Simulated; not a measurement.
Molecular dynamics of HfO2

Input file:

```yaml
crystal:
  lattice:
    - [5.118, 0.0, 0.0]
    - [0.0, 5.1857, 0.0]
    - [-0.858663, 0.0, 5.213867]
  atoms:
    - { symbol: Hf, position: [0.2755, 0.0397, 0.208] }
    - { symbol: Hf, position: [0.7245, 0.5397, 0.292] }
    - { symbol: Hf, position: [0.7245, 0.9603, 0.792] }
    - { symbol: Hf, position: [0.2755, 0.4603, 0.708] }
    - { symbol: O, position: [0.4487, 0.7581, 0.4801] }
    - { symbol: O, position: [0.5513, 0.2581, 0.0199] }
    - { symbol: O, position: [0.5513, 0.2419, 0.5199] }
    - { symbol: O, position: [0.4487, 0.7419, 0.9801] }
    - { symbol: O, position: [0.0742, 0.3316, 0.3467] }
    - { symbol: O, position: [0.9258, 0.8316, 0.1533] }
    - { symbol: O, position: [0.9258, 0.6684, 0.6533] }
    - { symbol: O, position: [0.0742, 0.1684, 0.8467] }
basis:
  ecutwfc: 500.0
kpoints:
  mp_grid: { grid: [3, 3, 3] }
hamiltonian:
  xc: r2scan
  pseudopotentials: { kind: paw, paw: { folder: soft_1 } }
scf:
  occupations: { method: fermi_dirac, width: 0.17 }
  lower_state_search: "off"
md:
  timestep: 1.5
  n_steps: 230
  ensemble: nvt_langevin
  temperature: 300.0
  initial_velocities: maxwell_boltzmann
  seed: 261507
  friction: 0.02
  temperature_schedule: [{ n_steps: 230, end_temperature: 2000.0 }]
```

Launched with:

```bash
$ dft run input.yaml --threads 4 --pin off --max-ram 10240MiB --backend cpu --events-out ev --progress --plain --runs-dir out
```

It starts from an unrelaxed structure (largest force component 0.40 eV/Å).

Output, in part (step lines):

```
md step     0: t =     0.00 fs  T =   275.0 K (target 300.0 K)  F+E_penalty+E_count = -67508.60663936 eV  E_kin = 0.426558 eV  (12 SCF iters)
md step     1: t =     1.50 fs  T =   315.8 K (target 303.7 K)  F+E_penalty+E_count = -67508.60150715 eV  E_kin = 0.489866 eV  (8 SCF iters)
md step     2: t =     3.00 fs  T =   311.0 K (target 311.1 K)  F+E_penalty+E_count = -67508.58454816 eV  E_kin = 0.482445 eV  (8 SCF iters)
md step     3: t =     4.50 fs  T =   286.5 K (target 318.5 K)  F+E_penalty+E_count = -67508.55518128 eV  E_kin = 0.444334 eV  (8 SCF iters)
md step     4: t =     6.00 fs  T =   258.3 K (target 325.9 K)  F+E_penalty+E_count = -67508.51915110 eV  E_kin = 0.400593 eV  (8 SCF iters)
md step     5: t =     7.50 fs  T =   225.7 K (target 333.3 K)  F+E_penalty+E_count = -67508.48197555 eV  E_kin = 0.350110 eV  (7 SCF iters)
md step     6: t =     9.00 fs  T =   192.7 K (target 340.7 K)  F+E_penalty+E_count = -67508.44688761 eV  E_kin = 0.298893 eV  (6 SCF iters)
md step     7: t =    10.50 fs  T =   190.6 K (target 348.0 K)  F+E_penalty+E_count = -67508.41647532 eV  E_kin = 0.295711 eV  (6 SCF iters)
[... lines left out ...]
md step   229: t =   343.50 fs  T =  1992.6 K (target 1988.9 K)  F+E_penalty+E_count = -67506.63123412 eV  E_kin = 3.090734 eV  (7 SCF iters)
md step   230: t =   345.00 fs  T =  1934.2 K (target 1996.3 K)  F+E_penalty+E_count = -67506.73601356 eV  E_kin = 3.000231 eV  (9 SCF iters)
```

The steps, from the saved trajectory:

```
time (fs)  T (K)  potential energy less start (eV)
        0    275                             0.000
     10.5    191                             0.190
       21    190                             0.403
     31.5    383                             0.426
       42    484                             0.453
     52.5    437                             0.574
       63    386                             0.467
     73.5    493                             0.654
       84    462                             0.820
     94.5    484                             0.822
      105    611                             0.670
    115.5    851                             0.754
      126    829                             0.973
    136.5    841                             0.832
      147    944                             0.930
    157.5    932                             1.121
      168    649                             1.373
    178.5    753                             1.260
      189    904                             1.532
    199.5    897                             1.326
      210   1372                             0.938
    220.5   1052                             1.564
      231   1836                             1.102
    241.5   1624                             1.384
      252   1663                             1.676
    262.5   1460                             2.026
      273   1168                             2.171
    283.5   1780                             2.148
      294   2023                             2.212
    304.5   2434                             1.812
      315   1795                             2.525
    325.5   1854                             1.933
      336   1804                             2.144
```

All steps were run. The schedule's set-point averaged 1575 K over the second half and the system 1559 K. A run of 0.34 ps of so small a system gives no equilibrium averages.

Mean squared displacements from the first frame to the last, about the centre of mass: Hf 0.02 Å², O 0.04 Å².

Last frame:

```xyz
12
Lattice="5.1180 0.0000 0.0000 0.0000 5.1857 0.0000 -0.8587 0.0000 5.2139" Properties=species:S:1:pos:R:3
Hf 1.649 0.069 0.546
Hf 3.864 2.625 1.195
Hf 3.475 4.992 3.668
Hf 1.209 2.300 3.091
O 2.154 3.906 2.039
O 3.236 1.198 -0.332
O 2.688 1.035 2.365
O 1.759 3.639 4.636
O 0.569 1.919 1.216
O 4.913 4.361 0.427
O 4.653 3.391 3.091
O 0.108 0.624 3.934
```

Time of the run: 70 min on 4 threads of Intel(R) Xeon(R) Processor @ 2.50GHz (Skylake/Cascade Lake), with other jobs on the host, peak memory 1.1 GiB.
